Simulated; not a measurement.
# TePH₃: reading failed and doubtful runs

4 inputs were typed for TePH₃. Each is run as it stands; the log then has to tell whether the result can be used.

Program: an electronic-structure code, Gaussian basis. Level of theory: the settings change from run to run. These are calculated values, not measurements.

1 further run of the same task is left out (for a known fault of the program).

## Step 1: The geometry

The geometry comes from an earlier relaxation with PBE0-D4 in a triple-zeta def2 set; it is a stationary point. Te takes a core potential in def2 sets; no spin-orbit term is included.

SMILES `P[TeH]`, 5 atoms, charge 0, spin multiplicity 1.

Atoms are counted from 1 here; the program's logs count them from 0.

Bond lengths: P1–Te2 2.468 Å, P1–H3 1.419 Å, P1–H4 1.419 Å, Te2–H5 1.658 Å. Angles: Te2–P1–H3 96.1°, Te2–P1–H4 96.1°, H3–P1–H4 93.1°, P1–Te2–H5 91.5°.

## Step 2: Try 1

in.yaml

```yaml
crystal:
  periodic: [false, false, false]
  atoms:
    - {symbol: P, position_ang: [-0.699428, -0.359708, -0.031415]}
    - {symbol: Te, position_ang: [1.187580, 0.836651, 0.028039]}
    - {symbol: H, position_ang: [-0.510688, -1.263298, 0.964043]}
    - {symbol: H, position_ang: [-0.700698, -1.089208, -0.963091]}
    - {symbol: H, position_ang: [0.369935, 2.050950, -0.166081]}
basis:
  gaussian: {orbitals: def2-TZVPD, fitting: {mean_field: cc-pVTZ-jkfit}}
hamiltonian: {xc: {name: revPBE}, dispersion: d3bj}
```

Command:

```bash
> dft run in.yaml --threads 2 --pin off --events-out ev --progress --plain --max-ram 4352MiB
```

What it wrote:

```text
Functional definition: revPBE
  name "revPBE"
  cite "Zhang & Yang, Phys. Rev. Lett. 80, 890 (1998) doi:10.1103/PhysRevLett.80.890"
  cite "Perdew, Burke & Ernzerhof, Phys. Rev. Lett. 77, 3865 (1996) doi:10.1103/PhysRevLett.77.3865"
  parameter kappa = 1.245
  parameter beta = 0.06672455060314922
  exchange = pbe_x(kappa = kappa, mu = beta*pi^2/3)
  correlation = pbe_c(beta = beta)
Error: <dir> the basis set cc-pVTZ-JKFIT has no functions for Te
```

Run time: 0.1 s. Hardware: 2 threads of Arm Neoverse V1, shared host.

Diagnosis: The program refused the input. The fitting set named has no entry for an element of this molecule. Cure: leave the fitting key out, or name a set that covers all elements and suits the basis. Its coordinates are also moved off the relaxed structure.

## Step 3: Try 2

in.yaml

```yaml
crystal:
  periodic: [false, false, false]
  atoms:
    - {symbol: P, position_ang: [-0.831521, -0.426803, 0.018667]}
    - {symbol: Te, position_ang: [1.317429, 0.785208, -0.050301]}
    - {symbol: H, position_ang: [-0.469869, -1.313115, 1.066555]}
    - {symbol: H, position_ang: [-0.506546, -1.368039, -0.992733]}
    - {symbol: H, position_ang: [0.540408, 2.249049, -0.083489]}
basis:
  gaussian: {orbitals: x2c-TZVPPall}
magnetization: {spin_polarized: true, initial_magnetization: 8}
hamiltonian: {xc: {name: B2PLYP}}
output: {forces: true}
```

Same command.

What it wrote, shortened:

```text
Functional definition: B2PLYP
  name "B2PLYP"
  cite "Grimme, J. Chem. Phys. 124, 034108 (2006) doi:10.1063/1.2148954"
  cite "Becke, Phys. Rev. A 38, 3098 (1988) doi:10.1103/PhysRevA.38.3098"
  cite "Lee, Yang & Parr, Phys. Rev. B 37, 785 (1988) doi:10.1103/PhysRevB.37.785"
[...]
1069 factors; integrals over basis functions are off by at most 1.1e-3 eV
[...]
a density is far from that of the atoms, so the factors are made again for it
1091 factors; integrals over basis functions are off by at most 1.1e-3 eV
[...]
mean field -194184.00552518 eV, -7136.1305804039 hartree, gradient 2.6e-6 eV, S^2 20.008706; 7 other end points of the search recorded, 0 dependent functions left out
23 core orbitals not correlated: weight in the atoms' cores, before any rotation towards them, 1.000 or more for the frozen orbitals, at most 0.000 for the correlated occupied ones
reference -194184.00567204 eV, -7136.1305858012 hartree; 16, 8 occupied and 105, 113 virtual orbitals, 1091 factors
second order -18.26215796 eV of doubles, -0.00000000 eV of singles
[...]
Total energy: -194188.93645469 eV, -7136.3117887214 hartree
Relativity: scalar
Atom 0 at    -0.831521    -0.426803     0.018667 Å, force    -8.645148     7.234004    -0.085222 eV/Å
Atom 1 at     1.317429     0.785208    -0.050301 Å, force     6.859293    -1.591401    -0.030333 eV/Å
Atom 2 at    -0.469869    -1.313115     1.066555 Å, force     2.028861    -4.985480     5.311464 eV/Å
Atom 3 at    -0.506546    -1.368039    -0.992733 Å, force     1.799177    -5.235836    -5.076232 eV/Å
Atom 4 at     0.540408     2.249049    -0.083489 Å, force    -2.042183     4.578713    -0.119678 eV/Å
Dipole moment:     0.171330    -0.117636     0.002518 e Å
```

It took 64 s on 2 threads of Arm Neoverse V1, shared host; peak memory 0.83 GiB.

Diagnosis: The run converged, but a converged run isn't a right one. The spin is set far too high for this molecule. It asks for 8 unpaired electrons; the ground state has 0. Its energy belongs to an excited spin state, not the ground state. Cure: set initial_magnetization back to that of the ground state.

## Step 4: Try 3

in.yaml

```yaml
crystal:
  periodic: [false, false, false]
  atoms:
    - {symbol: P, position_ang: [-0.831521, -0.426803, 0.018667]}
    - {symbol: Te, position_ang: [1.317429, 0.785208, -0.050301]}
    - {symbol: H, position_ang: [-0.469869, -1.313115, 1.066555]}
    - {symbol: H, position_ang: [-0.506546, -1.368039, -0.992733]}
    - {symbol: H, position_ang: [0.540408, 2.249049, -0.083489]}
basis:
  gaussian: {orbitals: STO-3G}
total_charge: -2
hamiltonian: {xc: {name: SPW92}}
output: {forces: true}
```

Launched as before.

What it wrote, shortened:

```text
Functional definition: SPW92
  name "SPW92"
  cite "Dirac, Proc. Camb. Phil. Soc. 26, 376 (1930) doi:10.1017/S0305004100016108"
  cite "Slater, Phys. Rev. 81, 385 (1951) doi:10.1103/PhysRev.81.385"
  cite "Perdew & Wang, Phys. Rev. B 45, 13244 (1992) doi:10.1103/PhysRevB.45.13244"
[...]
422 factors; integrals over basis functions are off by at most 2.2e-5 eV
[...]
mean field -187226.51671519 eV, -6880.4475825923 hartree, gradient 6.0e-5 eV, S^2 0.000000; 0 other end points of the search recorded, 0 dependent functions left out
[...]
reference -187226.51673073 eV, -6880.4475831633 hartree; 36, 36 occupied and 3, 3 virtual orbitals, 422 factors
Total energy: -187226.51673073 eV, -6880.4475831633 hartree
Atom 0 at    -0.831521    -0.426803     0.018667 Å, force   -10.562549    -2.275274     0.228792 eV/Å
Atom 1 at     1.317429     0.785208    -0.050301 Å, force    13.179748     1.334267    -0.235405 eV/Å
Atom 2 at    -0.469869    -1.313115     1.066555 Å, force     0.657402    -0.056470     0.013516 eV/Å
Atom 3 at    -0.506546    -1.368039    -0.992733 Å, force     0.649659    -0.060950    -0.032648 eV/Å
Atom 4 at     0.540408     2.249049    -0.083489 Å, force    -3.924260     1.058428     0.025744 eV/Å
Dipole moment:     0.312718     0.260761    -0.012484 e Å
```

Run time: 0.5 s. Hardware: 2 threads of Arm Neoverse V1, shared host.

**Diagnosis.** The run converged, but a converged run isn't a right one. The charge is far from anything that the molecule holds. It asks for charge -2; the species has 0. Its energy belongs to another ion. Cure: type the charge that the molecule really has.

## Step 5: Try 4

in.yaml

```yaml
crystal:
  periodic: [false, false, false]
  atoms:
    - {symbol: P, position_ang: [-1.829346, -0.938967, 0.041068]}
    - {symbol: Te, position_ang: [2.898344, 1.727458, -0.110663]}
    - {symbol: H, position_ang: [-1.033712, -2.888853, 2.346422]}
    - {symbol: H, position_ang: [-1.114401, -3.009685, -2.184013]}
    - {symbol: H, position_ang: [1.188897, 4.947908, -0.183677]}
basis:
  gaussian: {orbitals: def2-SVPD}
hamiltonian: {xc: {name: BHLYP}}
accuracy: high
output: {forces: true}
```

The command is unchanged.

What it wrote, shortened:

```text
Functional definition: BHLYP
  name "BHLYP"
  cite "Becke, J. Chem. Phys. 98, 1372 (1993) doi:10.1063/1.464304"
  cite "Becke, Phys. Rev. A 38, 3098 (1988) doi:10.1103/PhysRevA.38.3098"
  cite "Lee, Yang & Parr, Phys. Rev. B 37, 785 (1988) doi:10.1103/PhysRevB.37.785"
[...]
1690 factors; integrals over basis functions are off by at most 3.6e-9 eV
[...]
mean field -16607.79338937 eV, -610.3251498927 hartree, gradient 2.9e-8 eV, S^2 0.000000; 6 other end points of the search recorded, 0 dependent functions left out
[...]
reference -16607.79342468 eV, -610.3251511902 hartree; 21, 21 occupied and 62, 62 virtual orbitals, 1690 factors
Total energy: -16607.79342468 eV, -610.3251511902 hartree
Atom 0 at    -1.829346    -0.938967     0.041068 Å, force     1.255760    -2.173825     0.035931 eV/Å
Atom 1 at     2.898344     1.727458    -0.110663 Å, force    -0.973872     0.919962    -0.013695 eV/Å
Atom 2 at    -1.033712    -2.888853     2.346422 Å, force    -0.465810     1.160118    -1.376299 eV/Å
Atom 3 at    -1.114401    -3.009685    -2.184013 Å, force    -0.417572     1.232214     1.328207 eV/Å
Atom 4 at     1.188897     4.947908    -0.183677 Å, force     0.601494    -1.138469     0.025857 eV/Å
Dipole moment:    -0.275671    -0.208892     0.011457 e Å
```

It took 7 s on 2 threads of Arm Neoverse V1, shared host.

**Diagnosis.** The run converged, but a converged run isn't a right one. The geometry is stretched to more than twice its size. The shortest distance is 3.12 Å (P1–H3), against 1.42 Å in the relaxed molecule. Its energy is no property of the relaxed molecule. Cure: use the relaxed coordinates.

## Step 6: How the tries ended

| try | level | ended | cause | time |
| --- | --- | --- | --- | --- |
| 1 | revPBE/def2-TZVPD | refused | the fitting set named has no entry for an element of this molecule | 0.1 s |
| 2 | B2PLYP/x2c-TZVPPall | converged | the spin is set far too high for this molecule | 64 s |
| 3 | SPW92/STO-3G | converged | the charge is far from anything that the molecule holds | 0.5 s |
| 4 | BHLYP/def2-SVPD | converged | the geometry is stretched to more than twice its size | 7 s |

1 refused, 3 converged. A refusal costs next to no computing time. The dangerous case is the input that converges on a wrong geometry, charge, spin, basis or grid: often only a look at the input shows it.
